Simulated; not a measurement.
# GaP: energies, forces and stress near the listed structure

Aim: see how energy, forces, stress and gap of GaP answer to random distortions, further strains and shifts, swapped elements. Nothing is relaxed unless a step says so.

Program: an electronic-structure code. Level of theory: DFT PBEsol, scalar-relativistic, plane waves, PAW. These are calculated values, not measurements.

1 further run of the same task is left out (set aside as unsound or not needed).

### Step 1. The starting structure

Symmetry: F-43m, No. 216, cubic system. The conventional cell has a = 5.451 Å, b = 5.451 Å, c = 5.451 Å, α = 90.00°, β = 90.00°, γ = 90.00°. Ga (site symmetry -43m) has 4 P at 2.36 Å as nearest neighbours. Around P (site symmetry -43m) lie 4 Ga at 2.36 Å.

As a file:

```
Ga P
1.0
     0.00000    2.72525    2.72525
     2.72525    0.00000    2.72525
     2.72525    2.72525    0.00000
Ga P
1 1
Direct
  0.00000 0.00000 0.00000
  0.75000 0.75000 0.75000
```

The structure comes from the Crystallography Open Database.

### Step 2. A random distortion, cell strained

What differs from the listed cell: strain xx, yy, zz, yz, xz, xy = +3.1, +0.2, -1.4, +1.5, +3.0, +0.5 %; atoms moved by 0.25 Å root mean square, at most 0.25 Å.

Input file input.yaml:

```yaml
crystal:
  lattice:
    - [0.0957925375, 2.770652665, 2.7272939375]
    - [2.89127223, 0.0548592825, 2.7682271925]
    - [2.8235497675, 2.7438634575, 0.122581745]
  atoms:
    - { symbol: Ga, position: [0.0038565269, -0.0039996331, 0.0648197413] }
    - { symbol: P, position: [0.7461434731, 0.7539996331, 0.6851802587] }
basis:
  ecutwfc: 420
kpoints:
  mp_grid: { grid: [8, 8, 8] }
hamiltonian:
  xc: pbesol
scf:
  occupations: { method: gaussian, width: 0.02 }
output:
  forces: true
  stress: true
  eigenvalues: true
```

Run with:

```console
$ dft run input.yaml --threads 1 --pin off --max-ram 1331MiB --backend cpu --events-out ev --progress --plain --runs-dir out
```

What it wrote, cut to the lines that bear on the results:

```text
Warning: RAYON_NUM_THREADS=1 ignored (pool sized by the plan → 1); use --threads N
[...]
Pseudopotentials: kind: paw
Pseudopotential: Ga, paw, valence charge 13, recommended cutoff 420 eV (normal), Ga.paw
Pseudopotential: P, paw, valence charge 5, recommended cutoff 420 eV (normal), P.paw
Functional definition: PBEsol
[...]
Crystal: 2 atoms, lattice volume = 41.161 Å³
Basis set: ecut = 420 eV, 809 PW (Γ), exchange–correlation on 54×54×54 points (8 copies of the dense FFT grid, shifted against one another)
Bands: 13, of which v1, the nominal top of the filled ones, is band 9 counted from 1 (8 counted from 0)
Symmetry: 1 space group operations
Space group: P1 (ITA 1), of the structure as read, at distance tolerance 3.5e-5 Å
k-points: 260 of 512 (time reversal used)
[...]
SCF iter   1: F=—  HF=-4482.403473 eV  |F-HF|=—  |Δ(HF+E_count)|=         —  Δρ=4.39e-3  dr2=1.04e-2  ethr=1.77e-3  ⟨swp⟩=6.4  Hψ=23111  notcnv=0
[...]
SCF iter   6: F=-4482.400620 eV  HF=-4482.400620 eV  |F-HF|=5.20e-9  |Δ(HF+E_count)|=   1.34e-7  Δρ=6.78e-6  dr2=7.31e-9  ethr=5.56e-10  ⟨swp⟩=6.9  Hψ=17969  notcnv=0
[...]
SCF converged after 6 iterations
Free energy (F): -4482.400620 eV
[...]
E sigma→0 (E₀):  -4482.400620 eV
Fermi energy:    7.290728 eV
[...]
--- Forces (eV/Å), atoms counted from 1 ---
  atom   1  Ga    -4.49145290    -4.71262743     5.16383488
  atom   2  P      4.49145680     4.71262885    -5.16383524
[...]
--- Stress (GPa, compression-positive) ---
        9.408921      14.673338     -19.982691
       14.673340       9.162684     -16.958745
      -19.982688     -16.958741      20.277963
  P = ⅓ Tr σ = 12.9499 GPa (129.499 kbar)
--- Band table (eV; the first three rows and the last of 260) ---
  k-point 0: bands = ["-8.7613", "-8.3509", "-8.3057", "-8.1983", "-8.1764", "-5.7140", "5.3298", "6.8834", "6.9458", "8.4622", "9.9719", "10.7068", "12.3261"]
[...]
```

It took 24 s on 1 thread of an x86-64 CPU, shared host; peak memory 0.47 GiB.

### Step 3. Variant: basis.precision f64, eigensolver.kind davidson

input.yaml: that of step 2 with these lines changed.

```diff
@@ -10,2 +10,3 @@
   ecutwfc: 420
+  precision: f64
 kpoints:
@@ -16,5 +17,6 @@
   occupations: { method: gaussian, width: 0.02 }
+  eigensolver: { kind: davidson }
 output:
   forces: true
+  eigenvalues: true
   stress: true
-  eigenvalues: true
```

Run with:

```console
$ dft run input.yaml --threads 1 --pin off --max-ram 1331MiB --backend cpu --events-out ev --progress --plain --runs-dir out
```

What it wrote, cut to the lines that bear on the results:

```text
Warning: RAYON_NUM_THREADS=1 ignored (pool sized by the plan → 1); use --threads N
[...]
[... 4 set-up lines as earlier in the session ...]
[...]
Crystal: 2 atoms, lattice volume = 41.161 Å³
Basis set: ecut = 420 eV, 809 PW (Γ), exchange–correlation on 54×54×54 points (8 copies of the dense FFT grid, shifted against one another)
Bands: 13, of which v1, the nominal top of the filled ones, is band 9 counted from 1 (8 counted from 0)
[... 2 set-up lines as earlier in the session ...]
k-points: 260 of 512 (time reversal used)
[...]
SCF iter   1: F=—  HF=-4482.403489 eV  |F-HF|=—  |Δ(HF+E_count)|=         —  Δρ=4.49e-3  dr2=1.07e-2  ethr=1.77e-3  ⟨swp⟩=8.4  Hψ=15870  notcnv=0
[...]
SCF iter   6: F=-4482.400620 eV  HF=-4482.400620 eV  |F-HF|=2.32e-8  |Δ(HF+E_count)|=   3.34e-8  Δρ=7.11e-6  dr2=1.28e-8  ethr=4.11e-10  ⟨swp⟩=4.0  Hψ=9103  notcnv=0
[...]
SCF converged after 6 iterations
Free energy (F): -4482.400620 eV
[...]
E sigma→0 (E₀):  -4482.400620 eV
Fermi energy:    7.290712 eV
[...]
--- Forces (eV/Å), atoms counted from 1 ---
  atom   1  Ga    -4.49147295    -4.71266016     5.16382186
  atom   2  P      4.49143761     4.71261781    -5.16380267
[...]
--- Stress (GPa, compression-positive) ---
        9.408940      14.673198     -19.982620
       14.673200       9.162689     -16.958666
      -19.982617     -16.958660      20.277880
  P = ⅓ Tr σ = 12.9498 GPa (129.498 kbar)
--- Band table (eV; the first three rows and the last of 260) ---
  k-point 0: bands = ["-8.7616", "-8.3513", "-8.3060", "-8.1987", "-8.1767", "-5.7141", "5.3298", "6.8834", "6.9458", "8.4621", "9.9719", "10.7068"]
[...]
```

Run time: 29 s. Hardware: 1 thread of an x86-64 CPU, shared host; peak memory 0.4 GiB.

```csv
run,ending,energy change,pressure (GPa),gap (eV),force (eV/Å),cycles,time
step 2,converged,0,12.9,0.52,8.31,6,24 s
variant,converged,0.0 meV/atom,12.9,0.52,8.31,6,29 s
```

Energy and cycle count are those of the reference, so the change (arithmetic precision and solver) left the result and the number of cycles as they were.

### Step 4. A change within a subgroup

The change: strain xx, yy, zz, yz, xz, xy = -4.2, -1.2, -1.2, +0.0, +0.0, +0.0 %.

Input file input.yaml:

```yaml
crystal:
  lattice:
    - [0.0, 2.69189294, 2.69189294]
    - [2.61013544, 0.0, 2.69189294]
    - [2.61013544, 2.69189294, 0.0]
  atoms:
    - { symbol: Ga, position: [0.0, 0.0, 0.0] }
    - { symbol: P, position: [0.75, 0.75, 0.75] }
basis:
  ecutwfc: 420
kpoints:
  mp_grid: { grid: [8, 8, 8] }
hamiltonian:
  xc: pbesol
scf:
  occupations: { method: gaussian, width: 0.02 }
output:
  forces: true
  stress: true
  eigenvalues: true
```

Run with:

```console
$ dft run input.yaml --threads 1 --pin off --max-ram 1331MiB --backend cpu --events-out ev --progress --plain --runs-dir out
```

What it wrote, cut to the lines that bear on the results:

```text
Warning: RAYON_NUM_THREADS=1 ignored (pool sized by the plan → 1); use --threads N
[...]
[... 4 set-up lines as earlier in the session ...]
[...]
Crystal: 2 atoms, lattice volume = 37.828 Å³
Basis set: ecut = 420 eV, 733 PW (Γ), exchange–correlation on 54×54×54 points (8 copies of the dense FFT grid, shifted against one another)
Bands: 13, of which v1, the nominal top of the filled ones, is band 9 counted from 1 (8 counted from 0)
Symmetry: 8 space group operations
Space group: I-4m2 (ITA 119), of the structure as read, at distance tolerance 3.4e-5 Å
k-points: 59 of 512 (time reversal used)
[...]
SCF iter   1: F=—  HF=-4484.012366 eV  |F-HF|=—  |Δ(HF+E_count)|=         —  Δρ=4.53e-3  dr2=1.15e-2  ethr=1.77e-3  ⟨swp⟩=6.2  Hψ=5204  notcnv=0
[...]
SCF iter   6: F=-4484.007485 eV  HF=-4484.007485 eV  |F-HF|=8.11e-9  |Δ(HF+E_count)|=   2.66e-7  Δρ=6.99e-6  dr2=8.93e-9  ethr=5.56e-10  ⟨swp⟩=7.0  Hψ=4040  notcnv=0
[...]
SCF converged after 6 iterations
Free energy (F): -4484.007485 eV
[...]
E sigma→0 (E₀):  -4484.007485 eV
Fermi energy:    8.548049 eV
[...]
--- Forces (eV/Å), atoms counted from 1 ---
  atom   1  Ga     0.00000000     0.00000000    -0.00000000
  atom   2  P      0.00000000     0.00000000     0.00000000
[...]
--- Stress (GPa, compression-positive) ---
        7.357748       0.000000       0.000000
        0.000000       5.210985       0.000000
        0.000000       0.000000       5.210985
  P = ⅓ Tr σ = 5.9266 GPa (59.266 kbar)
--- Band table (eV; the first three rows and the last of 59) ---
  k-point 0: bands = ["-6.8088", "-6.8088", "-6.8000", "-6.6850", "-6.6825", "-5.1680", "7.8257", "7.8257", "8.0000", "10.1828", "11.6408", "11.7021", "11.7021"]
[...]
```

It took 5.6 s on 1 thread of an x86-64 CPU, shared host; peak memory 0.35 GiB.

### Step 5. Changing settings: spin_polarized true

input.yaml: that of step 4 with these lines changed.

```diff
@@ -18,3 +18,5 @@
   forces: true
+  eigenvalues: true
   stress: true
-  eigenvalues: true
+magnetization:
+  spin_polarized: true
```

Run with:

```console
$ dft run input.yaml --threads 1 --pin off --max-ram 1331MiB --backend cpu --events-out ev --progress --plain --runs-dir out
```

What it wrote, cut to the lines that bear on the results:

```text
Warning: RAYON_NUM_THREADS=1 ignored (pool sized by the plan → 1); use --threads N
[...]
[... 4 set-up lines as earlier in the session ...]
[...]
Crystal: 2 atoms, lattice volume = 37.828 Å³
Basis set: ecut = 420 eV, 733 PW (Γ), exchange–correlation on 54×54×54 points (8 copies of the dense FFT grid, shifted against one another)
Bands: 13, of which v1, the nominal top of the filled ones, is band 9 counted from 1 (8 counted from 0)
[... 2 set-up lines as earlier in the session ...]
k-points: 59 of 512 (time reversal used)
[...]
SCF converged after 9 iterations
Magnetization: 0.0000 μB (9.0000 up, 9.0000 down)
Absolute magnetization: 0.0000 μB (∫|ρ↑−ρ↓|)
Spin contamination: 0.0000 ħ² per cell (⟨S²⟩ above its minimum at these occupations)
Per-site moments (μB) at R_I (Å): [(0.0, 0.9520036689384597), (0.0, 0.9520036689384597)]
Free energy (F): -4484.007485 eV
[...]
E sigma→0 (E₀):  -4484.007485 eV
Fermi energy:    8.548048 eV
[...]
--- Forces (eV/Å), atoms counted from 1 ---
  atom   1  Ga     0.00000000     0.00000000    -0.00000000
  atom   2  P      0.00000000     0.00000000     0.00000000
[...]
--- Stress (GPa, compression-positive) ---
        7.357855       0.000000       0.000000
        0.000000       5.211109      -0.000000
        0.000000      -0.000000       5.211109
  P = ⅓ Tr σ = 5.9267 GPa (59.267 kbar)
--- Band table (eV; the first three rows and the last of 118) ---
  k-point 0 ↑: bands = ["-6.8085", "-6.8085", "-6.7997", "-6.6847", "-6.6822", "-5.1680", "7.8258", "7.8258", "8.0000", "10.1828", "11.6409", "11.7022", "11.7022"]
[...]
```

It took 8.4 s on 1 thread of an x86-64 CPU, shared host; peak memory 0.37 GiB.

```csv
run,ending,energy change,pressure (GPa),gap (eV),force (eV/Å),cycles,time
step 4,converged,0,5.9,1.10,0.00,6,5.6 s
variant,converged,0.0 meV/atom,5.9,1.10,0.00,9,8.4 s
```


### Step 6. Substitution of an element, cell strained: Ga → B, first probe

Against the listed cell: B takes all sites of Ga, and lengths are scaled by 0.900 as a first guess of the size; strain xx, yy, zz, yz, xz, xy = +1.7, +1.7, +1.7, +0.0, +0.0, +0.0 %.

Input file input.yaml:

```yaml
crystal:
  lattice:
    - [0.0, 2.4964414136, 2.4964414136]
    - [2.4964414136, 0.0, 2.4964414136]
    - [2.4964414136, 2.4964414136, 0.0]
  atoms:
    - { symbol: B, position: [0.0, 0.0, 0.0] }
    - { symbol: P, position: [0.75, 0.75, 0.75] }
basis:
  ecutwfc: 420
kpoints:
  mp_grid: { grid: [6, 6, 6] }
hamiltonian:
  xc: pbesol
scf:
  occupations: { method: gaussian, width: 0.1 }
output:
  forces: true
  stress: true
  eigenvalues: true
```

Run with:

```console
$ dft run input.yaml --threads 1 --pin off --max-ram 1331MiB --backend cpu --events-out ev --progress --plain --runs-dir out
```

What it wrote, cut to the lines that bear on the results:

```text
Warning: RAYON_NUM_THREADS=1 ignored (pool sized by the plan → 1); use --threads N
[...]
[... 1 set-up line as earlier in the session ...]
Pseudopotential: B, paw, valence charge 3, recommended cutoff 420 eV (normal), B.paw
[... 2 set-up lines as earlier in the session ...]
[...]
Crystal: 2 atoms, lattice volume = 31.117 Å³
Basis set: ecut = 420 eV, 609 PW (Γ), exchange–correlation on 48×48×48 points (8 copies of the dense FFT grid, shifted against one another)
Bands: 8, of which v1, the nominal top of the filled ones, is band 4 counted from 1 (3 counted from 0)
Symmetry: 24 space group operations
Space group: F-43m (ITA 216), of the structure as read, at distance tolerance 3.1e-5 Å
k-points: 16 of 216 (time reversal used)
[...]
SCF iter   1: F=—  HF=-892.672303 eV  |F-HF|=—  |Δ(HF+E_count)|=         —  Δρ=3.65e-3  dr2=6.51e-3  ethr=1.77e-3  ⟨swp⟩=5.9  Hψ=1081  notcnv=0
[...]
SCF iter   6: F=-892.670421 eV  HF=-892.670421 eV  |F-HF|=6.96e-10  |Δ(HF+E_count)|=   4.24e-9  Δρ=1.32e-6  dr2=8.65e-10  ethr=3.23e-10  ⟨swp⟩=3.8  Hψ=698  notcnv=0
[...]
SCF converged after 6 iterations
Free energy (F): -892.670421 eV
[...]
E sigma→0 (E₀):  -892.670421 eV
Fermi energy:    6.475175 eV
[...]
--- Forces (eV/Å), atoms counted from 1 ---
  atom   1  B     -0.00000000     0.00000000    -0.00000000
  atom   2  P      0.00000000    -0.00000000    -0.00000000
[...]
--- Stress (GPa, compression-positive) ---
      -28.155972       0.000000      -0.000000
       -0.000000     -28.155972       0.000000
       -0.000000       0.000000     -28.155972
  P = ⅓ Tr σ = -28.1560 GPa (-281.560 kbar)
--- Band table (eV; the first three rows and the last of 16) ---
  k-point 0: bands = ["-7.4532", "5.7141", "5.7141", "5.7141", "8.7602", "8.7602", "8.7602", "9.1738"]
[...]
```

Run time: 1.7 s. Hardware: 1 thread of an x86-64 CPU, shared host; peak memory 0.28 GiB.

[end of part 1 of 2]
